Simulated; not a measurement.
# MgO: two normal modes frozen in, part 2 of 3

Aim: map the energy of MgO (P6_3mc, No. 186; 8 atoms in the cell) over two coordinates, and find its wells, ridges and stiffness.

DFT PBE, scalar-relativistic, plane waves, PAW.

**9. Variant: ecutwfc left out**

Contents of input.yaml:

```yaml
crystal:
  lattice:
    - [3.3152851939, 0.0, 0.0]
    - [-1.657642597, 2.8711211987, 0.0]
    - [0.0, 0.0, 10.2430960635]
  atoms:
    - { symbol: Mg, position: [0.3333333333, 0.6666666667, -0.013437129] }
    - { symbol: Mg, position: [0.3333333333, 0.6666666667, 0.51975596] }
    - { symbol: Mg, position: [0.6666666667, 0.3333333333, 0.2466290432] }
    - { symbol: Mg, position: [0.6666666667, 0.3333333333, 0.7596897878] }
    - { symbol: O, position: [0.3333333333, 0.6666666667, 0.1841303809] }
    - { symbol: O, position: [0.3333333333, 0.6666666667, 0.7141507881] }
    - { symbol: O, position: [0.6666666667, 0.3333333333, 0.4562811051] }
    - { symbol: O, position: [0.6666666667, 0.3333333333, 0.9420000639] }
kpoints:
  mp_grid: { grid: [9, 9, 4] }
hamiltonian:
  xc: pbe
  pseudopotentials: { kind: paw, paw: { folder: soft_1 } }
scf:
  occupations: { method: gaussian, width: 0.05 }
output:
  forces: true
  eigenvalues: true
  stress: true
```

Run with:

```
$ dft run input.yaml --threads 2 --pin off --max-ram 4096MiB --backend cpu --events-out ev --progress --plain --runs-dir out
```

The log of the run:

```text
Warning: RAYON_NUM_THREADS=2 ignored (pool sized by the plan → 2); use --threads N
Engine: dft, aarch64-unknown-linux-gnu
Pseudopotentials: kind: paw
Pseudopotential: Mg, paw, valence charge 10, recommended cutoff 420 eV (normal), <dir>
Pseudopotential: O, paw, valence charge 6, recommended cutoff 420 eV (normal), <dir>
Functional definition: PBE
  parameter kappa = 0.804
  parameter beta = 0.06672455060314922
  exchange = pbe_x(kappa = kappa, mu = beta*pi^2/3)
  correlation = pbe_c(beta = beta)
Crystal: 8 atoms, lattice volume = 97.500 Å³
Basis set: ecut = 420 eV, 1955 PW (Γ), exchange–correlation on 48×48×144 points (8 copies of the dense FFT grid, shifted against one another)
Bands: 40, of which v1, the nominal top of the filled ones, is band 32 counted from 1 (31 counted from 0)
Symmetry: 6 space group operations
Space group: P3m1 (ITA 156), of the structure as read, at distance tolerance 4.6e-5 Å
k-points: 43 of 324 (time reversal used)
Non-local potential: Mg, projectors of the file, l = 0: 3, l = 1: 2, l = 2: 1
Non-local potential: O, projectors of the file, l = 0: 2, l = 1: 2, l = 2: 1
PAW form: soft (Blöchl's): semilocal exchange-correlation on the pseudo side does not see the compensation charge
PAW one-centre angular grid: Mg, 110 points (default); XC on 64 Gauss nodes
PAW one-centre angular grid: O, 110 points (default); XC on 64 Gauss nodes
Initial density: superposition of atomic densities (chi_scale 0.1, normalization cell, long waves kept (reshape's long-wave potential 0.19 eV rms))
Initial wavefunctions: pseudopotential atomic-orbital guess
Functional: x = pbe(κ = 0.804, μ = 0.2195149727645171), c = pbe(β = 0.06672455060314922)
SCF iter   1: F=—  HF=-9976.315082 eV  |F-HF|=—  |Δ(HF+E_count)|=         —  Δρ=6.92e-2  dr2=3.87e0  ethr=3.10e-3  ⟨swp⟩=6.9  Hψ=7792  notcnv=0  defer=3
preconditioner: auto → Resta (q_TF=auto, 2.543 Å⁻¹)  ε∞=3.3  [insulator: Δε(μ)=3.303 eV  Ē_g=14.100 eV  σ=0.050 eV  W_gap=1.00  n_scr=38 (ndim 8)  ℏωp=21.3 eV  f_vac=0.000  D(μ)=0.00/eV (n_scr^D=0)  ε∞_Penn≈3.3]
SCF iter   2: F=—  HF=-9975.739292 eV  |F-HF|=—  |Δ(HF+E_count)|=   5.76e-1  Δρ=3.61e-2  dr2=1.28e0  ethr=3.10e-3  ⟨swp⟩=2.2  Hψ=3346  notcnv=0  defer=157
SCF iter   3: F=—  HF=-9975.694362 eV  |F-HF|=—  |Δ(HF+E_count)|=   4.49e-2  Δρ=6.34e-3  dr2=5.50e-2  ethr=2.00e-3  ⟨swp⟩=3.0  Hψ=2955  notcnv=0  defer=157
SCF iter   4: F=—  HF=-9975.707948 eV  |F-HF|=—  |Δ(HF+E_count)|=   1.36e-2  Δρ=1.58e-3  dr2=1.91e-3  ethr=8.59e-5  ⟨swp⟩=2.0  Hψ=2354  notcnv=0  defer=157
SCF iter   5: F=—  HF=-9975.710866 eV  |F-HF|=—  |Δ(HF+E_count)|=   2.92e-3  Δρ=4.15e-4  dr2=1.00e-4  ethr=2.98e-6  ⟨swp⟩=2.0  Hψ=2861  notcnv=0  defer=31
automatic band count: iteration 5 solves 37 bands in place of 40: the levels show a gap, and the empty bands left out lie too high to hold charge; the band table lists the bands solved (type scf.n_extra_bands for more)
SCF iter   6: F=—  HF=-9975.710954 eV  |F-HF|=—  |Δ(HF+E_count)|=   8.79e-5  Δρ=9.37e-5  dr2=6.15e-6  ethr=1.56e-7  ⟨swp⟩=2.0  Hψ=2884  notcnv=0  defer=31
SCF iter   7: F=—  HF=-9975.710707 eV  |F-HF|=—  |Δ(HF+E_count)|=   2.46e-4  Δρ=2.86e-5  dr2=4.74e-7  ethr=9.62e-9  ⟨swp⟩=2.0  Hψ=2871  notcnv=0  defer=31
SCF iter   8: F=-9975.710708 eV  HF=-9975.710708 eV  |F-HF|=1.93e-8  |Δ(HF+E_count)|=   1.45e-7  Δρ=6.18e-6  dr2=2.99e-8  ethr=1.56e-10  ⟨swp⟩=9.7  Hψ=7366  notcnv=0
SCF 1 converged in 8 iterations: F = -9975.710708 eV  dr2 = 2.99e-8
SCF converged after 8 iterations
Free energy (F): -9975.710708 eV
Harris-Foulkes:  -9975.710708 eV  (|F-HF|=1.93e-8)
Internal energy: -9975.710708 eV  (E = F + TS)
E sigma→0 (E₀):  -9975.710708 eV
Fermi energy:    6.299834 eV
--- Per-component energies (eV) ---
  E_band       = -1363.045085
  E_kinetic    = 965.881694
  E_local      = -8006.586090  (includes V_loc(G=0)·N_el)
  E_nonlocal   = 988.275716
  E_hartree    = 2771.077247
  E_xc         = -399.094717
  E_vxc        = -510.847547  (∫ρ·V_xc dr)
  E_paw        = -1852.632431  (= ΣΔE_a)
  E_vpaw       = -341.924877  (= ΣTr[D̂ρ^β])
  E_aug_tail   = 0.002544  (compensation charges beyond the density's cutoff)
  E_ewald      = -4442.634671
  E_smearing   = -0.000000  (= −TS)
  E_closure    = 0.000000  (closes the sum)
  Σ components = -9975.710708   (vs F -9975.710708, Δ=0.00e0)
--- Forces (eV/Å), atoms counted from 1 ---
  atom   1  Mg     0.00000000    -0.00000000     0.91531624
  atom   2  Mg     0.00000000    -0.00000000    -1.01739014
  atom   3  Mg    -0.00000000     0.00000000     0.04306268
  atom   4  Mg    -0.00000000     0.00000000    -0.87815816
  atom   5  O      0.00000000     0.00000000     0.62970974
  atom   6  O     -0.00000000    -0.00000000    -0.52909255
  atom   7  O      0.00000000     0.00000000     0.06173286
  atom   8  O      0.00000000     0.00000000     0.77468348
  max |Σ_I F_I| component: 1.36e-4 eV/Å
--- Stress (GPa, compression-positive) ---
        0.566905       0.000000      -0.000000
        0.000000       0.566905      -0.000000
       -0.000000      -0.000000       1.607617
  P = ⅓ Tr σ = 0.9138 GPa (9.138 kbar)
--- Band table (eV; the first three rows and the last of 43) ---
  k-point 0: bands = ["-67.4380", "-67.3154", "-67.2291", "-67.0834", "-34.2074", "-34.1863", "-34.1863", "-34.0904", "-34.0570", "-34.0570", "-34.0108", "-33.9773", "-33.9773", "-33.8601", "-33.8271", "-33.8271", "-11.7584", "-11.1568", "-10.9206", "-10.5332", "1.4181", "2.7073", "2.7271", "3.6148", "3.6148", "4.0065", "4.0065", "4.3762", "4.3762", "4.6423", "4.6511", "4.6511", "7.9473", "10.3925", "10.5414", "13.0288", "14.5731"]
  k-point 1: bands = ["-67.4380", "-67.3154", "-67.2291", "-67.0834", "-34.2074", "-34.1863", "-34.1863", "-34.0905", "-34.0570", "-34.0570", "-34.0108", "-33.9773", "-33.9773", "-33.8601", "-33.8271", "-33.8271", "-11.7555", "-11.1791", "-10.8918", "-10.5427", "1.4758", "2.2560", "3.2794", "3.6150", "3.6150", "4.0061", "4.0061", "4.3771", "4.3771", "4.4250", "4.6507", "4.6507", "8.1844", "9.6688", "11.2748", "12.7070", "14.8911"]
  k-point 2: bands = ["-67.4380", "-67.3154", "-67.2291", "-67.0834", "-34.2074", "-34.1863", "-34.1863", "-34.0905", "-34.0570", "-34.0570", "-34.0108", "-33.9773", "-33.9773", "-33.8601", "-33.8271", "-33.8271", "-11.7525", "-11.1982", "-10.8651", "-10.5533", "1.5604", "2.0330", "3.6152", "3.6152", "3.7660", "4.0057", "4.0057", "4.0230", "4.3779", "4.3779", "4.6504", "4.6504", "8.5771", "9.1228", "11.9633", "12.1245", "15.3605"]
  k-point 42: bands = ["-67.4364", "-67.3139", "-67.2274", "-67.0818", "-34.2058", "-34.2037", "-34.1997", "-34.0871", "-34.0759", "-34.0701", "-34.0076", "-34.0006", "-33.9923", "-33.8584", "-33.8479", "-33.8415", "-11.1349", "-10.8035", "-10.4813", "-10.2261", "1.8376", "2.0261", "2.0592", "2.4834", "2.6857", "2.7432", "3.1056", "3.3883", "3.7859", "3.9323", "4.1084", "4.2114", "12.3809", "12.8725", "13.0939", "13.6279", "13.6500"]
```

It took 12 s on 2 threads of Arm Neoverse N1, shared host; peak memory 0.37 GiB.

```csv
run,ending,energy change,pressure (GPa),gap (eV),force (eV/Å),cycles,time
step 8,converged,0,0.9,3.30,1.02,8,18 s
variant,converged,+1.5 meV/atom,0.9,3.30,1.02,8,12 s
```

Changing the cutoff moves the energy by +1.5 meV/atom.

**10. Grid point (−0.139 Å, −0.113 Å)**

Contents of input.yaml:

```yaml
crystal:
  lattice:
    - [3.3152851939, 0.0, 0.0]
    - [-1.657642597, 2.8711211987, 0.0]
    - [0.0, 0.0, 10.2430960635]
  atoms:
    - { symbol: Mg, position: [0.291315832, 0.6666666667, -0.0079016933] }
    - { symbol: Mg, position: [0.3753508347, 0.6666666667, 0.5142205243] }
    - { symbol: Mg, position: [0.6418875759, 0.3333333333, 0.2488071145] }
    - { symbol: Mg, position: [0.6914457574, 0.3333333333, 0.7575117165] }
    - { symbol: O, position: [0.3069479322, 0.6666666667, 0.1891367253] }
    - { symbol: O, position: [0.3597187345, 0.6666666667, 0.7091444437] }
    - { symbol: O, position: [0.705688955, 0.3333333333, 0.4538995315] }
    - { symbol: O, position: [0.6276443784, 0.3333333333, 0.9443816375] }
basis:
  ecutwfc: 520.0
kpoints:
  mp_grid: { grid: [9, 9, 4] }
hamiltonian:
  xc: pbe
  pseudopotentials: { kind: paw, paw: { folder: soft_1 } }
scf:
  occupations: { method: gaussian, width: 0.05 }
output:
  forces: true
  stress: true
  eigenvalues: true
```

Run with:

```
$ dft run input.yaml --threads 2 --pin off --max-ram 4096MiB --backend cpu --events-out ev --progress --plain --runs-dir out
```

The log of the run, shortened:

```text
[...]
SCF converged after 8 iterations
Free energy (F): -9975.827675 eV
[...]
E sigma→0 (E₀):  -9975.827675 eV
Fermi energy:    6.326656 eV
[...]
--- Forces (eV/Å), atoms counted from 1 ---
  atom   1  Mg     0.26431511     0.02697210     0.68097486
  atom   2  Mg    -0.18578501     0.01428846    -0.63523580
  atom   3  Mg     0.13164403    -0.01411039     0.09820638
  atom   4  Mg    -0.10740800    -0.02902146    -0.39784339
  atom   5  O      0.05491422     0.01113860     0.39252458
  atom   6  O     -0.13633585     0.02236556    -0.39160039
  atom   7  O     -0.13573734    -0.01079464    -0.04612348
  atom   8  O      0.11439744    -0.02083738     0.29896264
[...]
--- Stress (GPa, compression-positive) ---
       -0.139333      -0.042423       0.237648
       -0.042425       0.225079       0.000616
        0.237649       0.000615       0.742474
  P = ⅓ Tr σ = 0.2761 GPa (2.761 kbar)
--- Band table (eV; the first three rows and the last of 163) ---
[...]
```

It took 65 s on 2 threads of Arm Neoverse N1, shared host; peak memory 0.77 GiB.

That is 0.20 eV from the zero.

**11. Variant: spin_polarized true, ecutwfc left out**

Edit input.yaml of step 10 so:

```diff
@@ -14,4 +14,2 @@
     - { symbol: O, position: [0.6276443784, 0.3333333333, 0.9443816375] }
-basis:
-  ecutwfc: 520.0
 kpoints:
@@ -25,3 +23,5 @@
   forces: true
+  eigenvalues: true
   stress: true
-  eigenvalues: true
+magnetization:
+  spin_polarized: true
```

Run with:

```
$ dft run input.yaml --threads 2 --pin off --max-ram 4096MiB --backend cpu --events-out ev --progress --plain --runs-dir out
```

The log of the run, shortened:

```text
Warning: RAYON_NUM_THREADS=2 ignored (pool sized by the plan → 2); use --threads N
[...]
Pseudopotentials: kind: paw
Pseudopotential: Mg, paw, valence charge 10, recommended cutoff 420 eV (normal), <dir>
Pseudopotential: O, paw, valence charge 6, recommended cutoff 420 eV (normal), <dir>
Functional definition: PBE
[...]
Crystal: 8 atoms, lattice volume = 97.500 Å³
[...]
  atom   5  O      0.05510714     0.01110510     0.39257256
  atom   6  O     -0.13626474     0.02234955    -0.39137674
  atom   7  O     -0.13577942    -0.01076410    -0.04664222
  atom   8  O      0.11408322    -0.02081609     0.29896262
[...]
--- Stress (GPa, compression-positive) ---
       -0.136389      -0.041874       0.236262
       -0.041876       0.228037       0.000798
        0.236263       0.000796       0.745102
  P = ⅓ Tr σ = 0.2789 GPa (2.789 kbar)
--- Band table (eV; the first three rows and the last of 326) ---
[...]
```

It took 50 s on 2 threads of Arm Neoverse N1, shared host; peak memory 0.82 GiB.

```csv
run,ending,energy change,pressure (GPa),gap (eV),force (eV/Å),cycles,time
step 10,converged,0,0.3,3.31,0.73,8,65 s
variant,converged,+1.5 meV/atom,0.3,3.31,0.73,10,50 s
```

Changing the spin polarisation and cutoff moves the energy by +1.5 meV/atom. The moments died out, so spin adds nothing to this shift.

**12. The run at (−0.279 Å, −0.057 Å)**

Contents of input.yaml:

```yaml
crystal:
  lattice:
    - [3.3152851939, 0.0, 0.0]
    - [-1.657642597, 2.8711211987, 0.0]
    - [0.0, 0.0, 10.2430960635]
  atoms:
    - { symbol: Mg, position: [0.2492681674, 0.6666666667, -0.0023760202] }
    - { symbol: Mg, position: [0.4173984993, 0.6666666667, 0.5086948512] }
    - { symbol: Mg, position: [0.6170906969, 0.3333333333, 0.2509813443] }
    - { symbol: Mg, position: [0.7162426364, 0.3333333333, 0.7553374867] }
    - { symbol: O, position: [0.2805435896, 0.6666666667, 0.1941342401] }
    - { symbol: O, position: [0.3861230771, 0.6666666667, 0.7041469289] }
    - { symbol: O, position: [0.7447392564, 0.3333333333, 0.4515221582] }
    - { symbol: O, position: [0.5885940769, 0.3333333333, 0.9467590108] }
basis:
  ecutwfc: 520.0
kpoints:
  mp_grid: { grid: [9, 9, 4] }
hamiltonian:
  xc: pbe
  pseudopotentials: { kind: paw, paw: { folder: soft_1 } }
scf:
  occupations: { method: gaussian, width: 0.05 }
output:
  forces: true
  stress: true
  eigenvalues: true
```

Run with:

```
$ dft run input.yaml --threads 2 --pin off --max-ram 4096MiB --backend cpu --events-out ev --progress --plain --runs-dir out
```

The log of the run, shortened:

```text
[...]
SCF converged after 8 iterations
Free energy (F): -9975.731344 eV
[...]
E sigma→0 (E₀):  -9975.731344 eV
Fermi energy:    6.370265 eV
[...]
--- Forces (eV/Å), atoms counted from 1 ---
  atom   1  Mg     0.46184341     0.08789009     0.51393441
  atom   2  Mg    -0.38912502     0.06399555    -0.18276841
  atom   3  Mg     0.25634246    -0.06475675     0.11639393
  atom   4  Mg    -0.25075511    -0.09289340    -0.04610842
  atom   5  O      0.12989345     0.05144673     0.12930981
  atom   6  O     -0.20546632     0.07306576    -0.28210277
  atom   7  O     -0.26566056    -0.04967408    -0.16047720
  atom   8  O      0.26293191    -0.06907153    -0.08828753
[...]
--- Stress (GPa, compression-positive) ---
       -1.516271      -0.042769       0.275874
       -0.042770      -0.040468      -0.012013
        0.275874      -0.012016       0.627349
  P = ⅓ Tr σ = -0.3098 GPa (-3.098 kbar)
--- Band table (eV; the first three rows and the last of 163) ---
[...]
```

Wall time 65 s (2 threads of Arm Neoverse N1, shared host); peak memory 0.77 GiB.

On the map this point reads 0.30 eV.

**13. Grid point (−0.139 Å, 0.000 Å)**

Contents of input.yaml:

```yaml
crystal:
  lattice:
    - [3.3152851939, 0.0, 0.0]
    - [-1.657642597, 2.8711211987, 0.0]
    - [0.0, 0.0, 10.2430960635]
  atoms:
    - { symbol: Mg, position: [0.291315832, 0.6666666667, 0.0031594155] }
    - { symbol: Mg, position: [0.3753508347, 0.6666666667, 0.5031594155] }
    - { symbol: Mg, position: [0.6418875759, 0.3333333333, 0.2531594155] }
    - { symbol: Mg, position: [0.6914457574, 0.3333333333, 0.7531594155] }
    - { symbol: O, position: [0.3069479322, 0.6666666667, 0.1991405845] }
    - { symbol: O, position: [0.3597187345, 0.6666666667, 0.6991405845] }
    - { symbol: O, position: [0.705688955, 0.3333333333, 0.4491405845] }
    - { symbol: O, position: [0.6276443784, 0.3333333333, 0.9491405845] }
basis:
  ecutwfc: 520.0
kpoints:
  mp_grid: { grid: [9, 9, 4] }
hamiltonian:
  xc: pbe
  pseudopotentials: { kind: paw, paw: { folder: soft_1 } }
scf:
  occupations: { method: gaussian, width: 0.05 }
output:
  forces: true
  stress: true
  eigenvalues: true
```

Run with:

```
$ dft run input.yaml --threads 2 --pin off --max-ram 4096MiB --backend cpu --events-out ev --progress --plain --runs-dir out
```

The log of the run, shortened:

```text
Warning: RAYON_NUM_THREADS=2 ignored (pool sized by the plan → 2); use --threads N
[...]
Pseudopotentials: kind: paw
Pseudopotential: Mg, paw, valence charge 10, recommended cutoff 420 eV (normal), <dir>
Pseudopotential: O, paw, valence charge 6, recommended cutoff 420 eV (normal), <dir>
Functional definition: PBE
[...]
Crystal: 8 atoms, lattice volume = 97.500 Å³
[...]
  atom   5  O      0.08873749     0.01576284    -0.02116309
  atom   6  O     -0.08873749     0.01576284    -0.02116309
  atom   7  O     -0.13532867    -0.01487961    -0.04720139
  atom   8  O      0.13532867    -0.01487961    -0.04720139
[...]
--- Stress (GPa, compression-positive) ---
       -0.400231      -0.000000       0.000000
       -0.000000      -0.032467      -0.001065
        0.000000      -0.001066       0.071157
  P = ⅓ Tr σ = -0.1205 GPa (-1.205 kbar)
--- Band table (eV; the first three rows and the last of 95) ---
[...]
```

Run time: 38 s. Hardware: 2 threads of Arm Neoverse N1, shared host; peak memory 0.58 GiB.

Energy on the map's scale: 0.07 eV.

**14. The same system, input altered**

Edit input.yaml of step 13 so:

```diff
@@ -21,7 +21,9 @@
   pseudopotentials: { kind: paw, paw: { folder: soft_1 } }
+  hubbard: { sites: [{ species: O, l: p, u_eff: 20.0 }] }
 scf:
   occupations: { method: gaussian, width: 0.05 }
+  max_iter: 50
 output:
   forces: true
+  eigenvalues: true
   stress: true
-  eigenvalues: true
```

Run with:

```
$ dft run input.yaml --threads 2 --pin off --max-ram 4096MiB --backend cpu --events-out ev --progress --plain --runs-dir out
```

The log of the run, shortened:

```text
Warning: RAYON_NUM_THREADS=2 ignored (pool sized by the plan → 2); use --threads N
Mg: projections on atomic orbitals take those of the free atom [He] 2s2 2p6 3s2, of charge +0.00 (hamiltonian.pseudopotentials.projection_atoms); the dataset's partial waves leave at most 1.9e-8 of an orbital's norm unspanned inside its sphere
[...]
  atom   5  O      0.08971468     0.02214368    -0.12545185
  atom   6  O     -0.08971468     0.02214368    -0.12545185
  atom   7  O     -0.29272881    -0.02187457    -0.11024362
  atom   8  O      0.29272881    -0.02187457    -0.11024362
[...]
--- Stress (GPa, compression-positive) ---
      -11.682733      -0.000000       0.000000
       -0.000000     -11.157470      -0.028772
        0.000000      -0.028775      -9.039111
  P = ⅓ Tr σ = -10.6264 GPa (-106.264 kbar)
--- Band table (eV; the first three rows and the last of 95) ---
[...]
Occupation matrices written to <dir>
```

Run time: 47 s. Hardware: 2 threads of Arm Neoverse N1, shared host; peak memory 0.72 GiB.

**15. Can this result be trusted?**

The program finished normally. Convergence says nothing about whether the input makes sense.

Look at the input: hamiltonian.hubbard.sites is [{species: O, l: p, u_eff: 20.0}]. A U of this value distorts the shell's occupations and the levels near the Fermi energy.

The way back: delete hamiltonian.hubbard.sites.

```csv
run,ending,energy change,pressure (GPa),gap (eV),force (eV/Å),cycles,time
step 13,converged,0,-0.1,3.36,0.22,8,38 s
altered,converged,+1.64 eV/atom (Hubbard term changed: no physical gain or loss),-10.6,11.24,0.31,8,47 s
```

Changing the Hubbard U moves the energy by +1.64 eV/atom, and the pressure goes from -0.1 to -10.6 GPa, the gap on the mesh goes from 3.36 to 11.24 eV and the largest force goes from 0.22 to 0.31 eV/Å. The U term adds an energy of its own, so the shift says nothing about which run is better. U shifts the shell's levels, filled ones down and empty ones up, which widens the gap here.

**16. The run at (0.000 Å, −0.113 Å)**

Contents of input.yaml:

```yaml
crystal:
  lattice:
    - [3.3152851939, 0.0, 0.0]
    - [-1.657642597, 2.8711211987, 0.0]
    - [0.0, 0.0, 10.2430960635]
  atoms:
    - { symbol: Mg, position: [0.3333333333, 0.6666666667, -0.0079016933] }
    - { symbol: Mg, position: [0.3333333333, 0.6666666667, 0.5142205243] }
    - { symbol: Mg, position: [0.6666666667, 0.3333333333, 0.2488071145] }
    - { symbol: Mg, position: [0.6666666667, 0.3333333333, 0.7575117165] }
    - { symbol: O, position: [0.3333333333, 0.6666666667, 0.1891367253] }
    - { symbol: O, position: [0.3333333333, 0.6666666667, 0.7091444437] }
    - { symbol: O, position: [0.6666666667, 0.3333333333, 0.4538995315] }
    - { symbol: O, position: [0.6666666667, 0.3333333333, 0.9443816375] }
basis:
  ecutwfc: 520.0
kpoints:
  mp_grid: { grid: [9, 9, 4] }
hamiltonian:
  xc: pbe
  pseudopotentials: { kind: paw, paw: { folder: soft_1 } }
scf:
  occupations: { method: gaussian, width: 0.05 }
output:
  forces: true
  stress: true
  eigenvalues: true
```

Run with:

```
$ dft run input.yaml --threads 2 --pin off --max-ram 4096MiB --backend cpu --events-out ev --progress --plain --runs-dir out
```

The log of the run, shortened:

```text
Warning: RAYON_NUM_THREADS=2 ignored (pool sized by the plan → 2); use --threads N
[...]
Pseudopotentials: kind: paw
Pseudopotential: Mg, paw, valence charge 10, recommended cutoff 420 eV (normal), <dir>
Pseudopotential: O, paw, valence charge 6, recommended cutoff 420 eV (normal), <dir>
Functional definition: PBE
[...]
Crystal: 8 atoms, lattice volume = 97.500 Å³
[...]
  atom   5  O      0.00000000     0.00000000     0.40775369
  atom   6  O     -0.00000000    -0.00000000    -0.36282949
  atom   7  O      0.00000000     0.00000000    -0.02419503
  atom   8  O      0.00000000     0.00000000     0.38947070
[...]
--- Stress (GPa, compression-positive) ---
        0.247614       0.000000      -0.000000
        0.000000       0.247614      -0.000000
       -0.000000      -0.000000       0.680293
  P = ⅓ Tr σ = 0.3918 GPa (3.918 kbar)
--- Band table (eV; the first three rows and the last of 43) ---
[...]
```

It took 17 s on 2 threads of Arm Neoverse N1, shared host; peak memory 0.42 GiB.

That is 0.13 eV from the zero.

(Continued in part 3 of 3.)
